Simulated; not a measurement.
# CdSe: grain boundaries

Aim: for CdSe, find the energy and extra width of a symmetric tilt boundary.

Program: an electronic-structure code. Level of theory: DFT PBEsol, scalar-relativistic, plane waves, PAW. These are calculated values, not measurements.

1 further run of the same task is left out (set aside as unsound or not needed).

**1. The system as given**

It takes space group F-43m (No. 216, cubic). The conventional cell has a = 6.083 Å, b = 6.083 Å, c = 6.083 Å, α = 90.00°, β = 90.00°, γ = 90.00°. Cd (site symmetry -43m) is surrounded by 4 Se at 2.63 Å. Around Se (site symmetry -43m) lie 4 Cd at 2.63 Å.

Structure file:

```
Cd Se
1.0
     0.00000    3.04131    3.04131
     3.04131    0.00000    3.04131
     3.04131    3.04131    0.00000
Cd Se
1 1
Direct
  0.00000 0.00000 0.00000
  0.75000 0.75000 0.75000
```

It goes back to an entry of the Materials Project, which need not be the stable form.

It is the result of an earlier relaxation at this level (volume 28.13 Å³/atom; gap on the mesh: 0.48 eV).

**2. The bulk in the plane's own cell**

To let mesh errors cancel, the bulk is computed in a cell built on the (111) plane.

File input.yaml:

```yaml
crystal:
  lattice:
    - [4.3010612764, 0.0, 0.0]
    - [-2.1505306382, 3.7248283286, 0.0]
    - [0.0, 0.0, 10.5354054795]
  atoms:
    - { symbol: Cd, position: [0.0, 0.0, 0.0] }
    - { symbol: Se, position: [1.0, 0.0, 0.25] }
    - { symbol: Cd, position: [0.3333333333, 0.6666666667, 0.3333333333] }
    - { symbol: Se, position: [0.3333333333, 0.6666666667, 0.5833333333] }
    - { symbol: Cd, position: [0.6666666667, 0.3333333333, 0.6666666667] }
    - { symbol: Se, position: [0.6666666667, 0.3333333333, 0.9166666667] }
basis:
  ecutwfc: 420
kpoints:
  mp_grid: { grid: [6, 6, 4] }
hamiltonian:
  xc: pbesol
scf:
  occupations: { method: gaussian, width: 0.05 }
output:
  forces: true
  stress: true
  eigenvalues: true
```

Launch:

```sh
dft run input.yaml --threads 2 --pin off --max-ram 5120MiB --backend cpu --events-out ev --progress --plain --runs-dir out
```

What it wrote, cut to the lines that bear on the results:

```text
Warning: RAYON_NUM_THREADS=2 ignored (pool sized by the plan → 2); use --threads N
[...]
Pseudopotentials: kind: paw
Pseudopotential: Cd, paw, valence charge 20, recommended cutoff 420 eV (normal), Cd.paw
Pseudopotential: Se, paw, valence charge 16, recommended cutoff 420 eV (normal), Se.paw
Functional definition: PBEsol
[...]
Crystal: 6 atoms, lattice volume = 168.785 Å³
Basis set: ecut = 420 eV, 3245 PW (Γ), exchange–correlation on 60×60×144 points (8 copies of the dense FFT grid, shifted against one another)
Bands: 65, of which v1, the nominal top of the filled ones, is band 54 counted from 1 (53 counted from 0)
Symmetry: 18 space group operations
Space group: F-43m (ITA 216), of the structure as read, at distance tolerance 5.5e-5 Å
k-points: 24 of 144 (time reversal used)
[...]
SCF iter   1: F=—  HF=-40828.232444 eV  |F-HF|=—  |Δ(HF+E_count)|=         —  Δρ=4.21e-3  dr2=3.63e-2  ethr=1.77e-3  ⟨swp⟩=6.2  Hψ=5486  notcnv=0  defer=6
[...]
SCF iter   7: F=-40828.222247 eV  HF=-40828.222247 eV  |F-HF|=8.56e-8  |Δ(HF+E_count)|=   1.88e-6  Δρ=4.32e-6  dr2=2.93e-8  ethr=9.26e-11  ⟨swp⟩=6.1  Hψ=6320  notcnv=0
[...]
SCF converged after 7 iterations
Free energy (F): -40828.222247 eV
[...]
E sigma→0 (E₀):  -40828.222247 eV
Fermi energy:    7.585652 eV
[...]
--- Forces (eV/Å), atoms counted from 1 ---
  atom   1  Cd     0.00000000     0.00000000     0.00104293
  atom   2  Se     0.00000000    -0.00000000    -0.00104400
  atom   3  Cd     0.00000000     0.00000000     0.00104293
  atom   4  Se    -0.00000000    -0.00000000    -0.00104400
  atom   5  Cd     0.00000000     0.00000000     0.00104293
  atom   6  Se     0.00000000    -0.00000000    -0.00104400
[...]
--- Stress (GPa, compression-positive) ---
       -0.003166       0.000000       0.000000
        0.000000      -0.003166       0.000000
        0.000000       0.000000      -0.043052
  P = ⅓ Tr σ = -0.0165 GPa (-0.165 kbar)
--- Band table (eV; the first three rows and the last of 24) ---
[...]
```

Run time: 6.9 s. Hardware: 2 threads of Intel Xeon Platinum 8488C (Sapphire Rapids), shared host; peak memory 0.58 GiB.

**3. Next: the Σ3 (111) boundary, mirror between planes, shift [0, 0], species swapped**

One grain is mirrored in the boundary plane and shifted (fractions of the plane's cell), atoms that come too close are joined, and the cell holds two boundaries. Atoms and the cell's height relax; energies count from the bulk on a matched mesh, -6804.7037 eV an atom.

The cell holds 12 Se, 12 Cd: a = 4.301 Å, b = 4.301 Å, c = 42.142 Å, α = 90.00°, β = 90.00°, γ = 120.00°.

**4. Relaxation**

File input.yaml:

```yaml
crystal:
  lattice:
    - [4.3010612764, 0.0, 0.0]
    - [-2.1505306382, 3.7248283286, 0.0]
    - [0.0, 0.0, 42.1416219181]
  atoms:
    - { symbol: Se, position: [0.0, 0.0, 0.03125] }
    - { symbol: Cd, position: [0.3333333333, 0.6666666667, 0.0520833333] }
    - { symbol: Se, position: [0.3333333333, 0.6666666667, 0.1145833333] }
    - { symbol: Cd, position: [0.6666666667, 0.3333333333, 0.1354166667] }
    - { symbol: Se, position: [0.6666666667, 0.3333333333, 0.1979166667] }
    - { symbol: Cd, position: [1.0, 0.0, 0.21875] }
    - { symbol: Se, position: [0.0, 0.0, 0.28125] }
    - { symbol: Cd, position: [0.3333333333, 0.6666666667, 0.3020833333] }
    - { symbol: Se, position: [0.3333333333, 0.6666666667, 0.3645833333] }
    - { symbol: Cd, position: [0.6666666667, 0.3333333333, 0.3854166667] }
    - { symbol: Se, position: [0.6666666667, 0.3333333333, 0.4479166667] }
    - { symbol: Cd, position: [1.0, 0.0, 0.46875] }
    - { symbol: Cd, position: [0.0, 0.0, 0.96875] }
    - { symbol: Se, position: [0.3333333333, 0.6666666667, 0.9479166667] }
    - { symbol: Cd, position: [0.3333333333, 0.6666666667, 0.8854166667] }
    - { symbol: Se, position: [0.6666666667, 0.3333333333, 0.8645833333] }
    - { symbol: Cd, position: [0.6666666667, 0.3333333333, 0.8020833333] }
    - { symbol: Se, position: [1.0, 0.0, 0.78125] }
    - { symbol: Cd, position: [0.0, 0.0, 0.71875] }
    - { symbol: Se, position: [0.3333333333, 0.6666666667, 0.6979166667] }
    - { symbol: Cd, position: [0.3333333333, 0.6666666667, 0.6354166667] }
    - { symbol: Se, position: [0.6666666667, 0.3333333333, 0.6145833333] }
    - { symbol: Cd, position: [0.6666666667, 0.3333333333, 0.5520833333] }
    - { symbol: Se, position: [1.0, 0.0, 0.53125] }
basis:
  ecutwfc: 420
kpoints:
  mp_grid: { grid: [6, 6, 1] }
hamiltonian:
  xc: pbesol
scf:
  occupations: { method: gaussian, width: 0.05 }
output:
  forces: true
  stress: true
  eigenvalues: true
  populations: true
  write_density: true
  write_potential: true
  elf: true
  volumetric_format: npy
relax:
  adjacent_minimum: "off"
  f_tol: 0.02
  max_steps: 60
  cell: { fix: [a, b, alpha, beta, gamma], stress_tol: 0.1 }
```

Launch:

```sh
dft run input.yaml --threads 2 --pin off --max-ram 5120MiB --backend cpu --events-out ev --progress --plain --runs-dir out
```

What it wrote, cut to the lines that bear on the results:

```text
Warning: RAYON_NUM_THREADS=2 ignored (pool sized by the plan → 2); use --threads N
[...]
[... 4 set-up lines as earlier in the session ...]
[...]
Crystal: 24 atoms, lattice volume = 675.139 Å³
Basis set: ecut = 420 eV, 13107 PW (Γ), exchange–correlation on 60×60×576 points (8 copies of the dense FFT grid, shifted against one another)
Bands: 260, of which v1, the nominal top of the filled ones, is band 216 counted from 1 (215 counted from 0)
Symmetry: 12 space group operations
Space group: P63mc (ITA 186), of the structure as read, at distance tolerance 8.8e-5 Å
k-points: 7 of 36
[...]
SCF converged after 4 iterations
Free energy (F): -163312.886191 eV
[...]
E sigma→0 (E₀):  -163312.886191 eV
Fermi energy:    7.590238 eV
[...]
--- Forces (eV/Å), atoms counted from 1 ---
  atom   1  Se     0.00000000    -0.00000000     0.01853282
  atom   2  Cd     0.00000000     0.00000000    -0.00499331
  atom   3  Se     0.00000000    -0.00000000    -0.00219959
  atom   4  Cd     0.00000000     0.00000000    -0.00134823
  atom   5  Se    -0.00000000    -0.00000000     0.00122358
  atom   6  Cd     0.00000000     0.00000000    -0.00123049
  atom   7  Se     0.00000000    -0.00000000     0.00134824
  atom   8  Cd    -0.00000000     0.00000000    -0.00131117
[...]
--- Stress (GPa, compression-positive) ---
       -0.006056       0.000000       0.000000
       -0.000000      -0.006056       0.000000
        0.000000      -0.000000      -0.025815
  P = ⅓ Tr σ = -0.0126 GPa (-0.126 kbar)
--- Band table (eV; the first three rows and the last of 7) ---
[...]
```

**5. The log goes on: symmetric tilt boundary Sigma 3 (1 1 1), mirror between planes, shift [0, 0], species swapped**

The log, continued, cut to the lines that bear on the results:

```text
[...]
--- Relaxed structure (1 steps of the walk, 1 accepted, 1 SCFs on fresh bases) ---
  F+E_penalty+E_count = -163312.88619124 eV   max|allowed force component| = 1.853e-2 eV/Å   (the final SCF, on the basis selected at the relaxed cell)
  cell:  # Å, volume = 675.1389 Å³
    - [4.301061276402354, 0.0, 0.0]
    - [-2.150530638201177, 3.7248283285979613, 0.0]
    - [0.0, 0.0, 42.1416219181]
  atoms:
    - { symbol: Se, position: [0.0, 0.0, 0.03125] }
    - { symbol: Cd, position: [0.33333333333333326, 0.6666666666666665, 0.052083333300000006] }
    - { symbol: Se, position: [0.33333333333333326, 0.6666666666666665, 0.1145833333] }
    - { symbol: Cd, position: [0.6666666666666666, 0.33333333333333326, 0.13541666670000002] }
    - { symbol: Se, position: [0.6666666666666666, 0.33333333333333326, 0.19791666670000002] }
    - { symbol: Cd, position: [1.0, 0.0, 0.21875000000000003] }
[...]
    - { symbol: Cd, position: [0.33333333333333326, 0.6666666666666665, 0.6354166667000001] }
    - { symbol: Se, position: [0.6666666666666666, 0.33333333333333326, 0.6145833333] }
    - { symbol: Cd, position: [0.6666666666666666, 0.33333333333333326, 0.5520833333000001] }
    - { symbol: Se, position: [1.0, 0.0, 0.53125] }
--- Löwdin populations: 24 sites ---
  site symbol       q [e]
     0     Se     17.0237
     1     Cd     18.7775
     2     Se     17.0216
     3     Cd     18.7793
     4     Se     17.0219
     5     Cd     18.7794
     6     Se     17.0219
     7     Cd     18.7794
     8     Se     17.0217
     9     Cd     18.7792
    10     Se     17.0241
    11     Cd     18.7779
    12     Cd     18.7779
    13     Se     17.0241
    14     Cd     18.7792
    15     Se     17.0217
    16     Cd     18.7794
    17     Se     17.0219
    18     Cd     18.7794
    19     Se     17.0219
    20     Cd     18.7793
    21     Se     17.0216
    22     Cd     18.7775
    23     Se     17.0237
  spilling = 0.005520 (of n_electrons = 432.000000)
```

It took 2 min on 2 threads of Intel Xeon Platinum 8488C (Sapphire Rapids), shared host; peak memory 2.4 GiB.

Step by step:

| step | energy from step 1 (eV/cell) | largest force component (eV/Å) | pressure (GPa) | volume (Å³) |
| --- | --- | --- | --- | --- |
| 1 | 0.0000 | 0.0185 | -0.01 | 675.14 |
| 2 | 0.0000 | 0.0185 | -0.01 | 675.14 |

Step 1 is the start. Step 2 repeats the geometry before on a plane-wave basis chosen anew for that cell, so the energy can jump there without any move; the table keeps such jumps.

| input's cell | before | after | change |
| --- | --- | --- | --- |
| a (Å) | 4.301 | 4.301 | +0.0 % |
| b (Å) | 4.301 | 4.301 | +0.0 % |
| c (Å) | 42.142 | 42.142 | -0.0 % |
| volume (Å³/atom) | 28.13 | 28.13 | +0.0 % |

By site:

| atom | Löwdin electrons |
| --- | --- |
| Se1 | 17.02 |
| Cd2 | 18.78 |
| Se3 | 17.02 |
| Cd4 | 18.78 |
| Se5 | 17.02 |
| Cd6 | 18.78 |
| Se7 | 17.02 |
| Cd8 | 18.78 |
| Se9 | 17.02 |
| Cd10 | 18.78 |
| Se11 | 17.02 |
| Cd12 | 18.78 |
| Cd13 | 18.78 |
| Se14 | 17.02 |
| Cd15 | 18.78 |
| Se16 | 17.02 |
| Cd17 | 18.78 |
| Se18 | 17.02 |
| Cd19 | 18.78 |
| Se20 | 17.02 |
| Cd21 | 18.78 |
| Se22 | 17.02 |
| Cd23 | 18.78 |
| Se24 | 17.02 |

The Löwdin counts miss 2.38 of the 432 electrons, which the atomic orbitals do not span, so they are no charges.

Density in a lattice plane of the grid's cell (edges 4.30 and 42.14 Å, at 0.000 of the third edge), which holds Se and Cd.

Ten even steps from ' ' (0.01 e/Å³) to '@' (2.33 e/Å³):
```
@@::  ..  ::
            
            
++::      ::
..          
@@..  ..  ..
            
            
==..      ..
..          
%%..  ..  ..
            
            
==::      ::
..          
@@..  ..  ..
            
            
++::      ::
..          
```
Columns run along the first of these edges and rows up along the second, over one cell in 6 and 20 even steps from the bottom left corner. Atoms in the plane (fractional): Se at (0.00, 0.03), Cd at (0.00, 0.22), Se at (0.00, 0.28), Cd at (0.00, 0.47), Cd at (0.00, 0.97), Se at (0.00, 0.78), Cd at (0.00, 0.72), Se at (0.00, 0.53).

ELF in the same plane.

Values, 12 rows by 6 columns:
```
0.02 0.03 0.11 0.17 0.11 0.03
0.02 0.02 0.11 0.20 0.11 0.02
0.39 0.35 0.11 0.02 0.11 0.35
0.02 0.03 0.11 0.17 0.11 0.03
0.02 0.02 0.11 0.20 0.11 0.02
0.40 0.36 0.11 0.02 0.11 0.36
0.02 0.03 0.11 0.16 0.11 0.03
0.02 0.02 0.11 0.20 0.11 0.02
0.40 0.36 0.11 0.02 0.11 0.36
0.02 0.03 0.11 0.16 0.11 0.03
0.02 0.02 0.11 0.20 0.11 0.02
0.38 0.35 0.11 0.02 0.11 0.35
```
Columns run along the first of these edges and rows up along the second, over one cell in 6 and 12 even steps from the bottom left corner. Atoms in the plane (fractional): Se at (0.00, 0.03), Cd at (0.00, 0.22), Se at (0.00, 0.28), Cd at (0.00, 0.47), Cd at (0.00, 0.97), Se at (0.00, 0.78), Cd at (0.00, 0.72), Se at (0.00, 0.53).

Both are smooth fields of the valence electrons: close to the nuclei they are not physical.

The highest ELF values outside the cores: 0.82 in the shell around Se, 0.8 Å from Se.

Derived from the relaxed structure:

```
boundary energy (mJ/m²) : 1
excess width (Å)        : 0.00
gap on the mesh (eV)    : 0.49
```

**6. Outcome**

| quantity | value |
| --- | --- |
| Σ3 (111) boundary, mirror between planes, shift [0, 0], species swapped | boundary energy 1 mJ/m²; excess width 0.00 Å; gap on the mesh 0.49 eV |

Other shifts of the grains were not all tried and may lie lower; the two boundaries of so thin a cell also feel each other. The gap on the mesh is 0.49 eV, against 0.48 eV in the parent. The starts' symmetry was kept, so distortions that break it were not tested.

The gaps are Kohn-Sham values of a semilocal functional, not quasiparticle or optical gaps. Such gaps usually fall short of the measured ones.
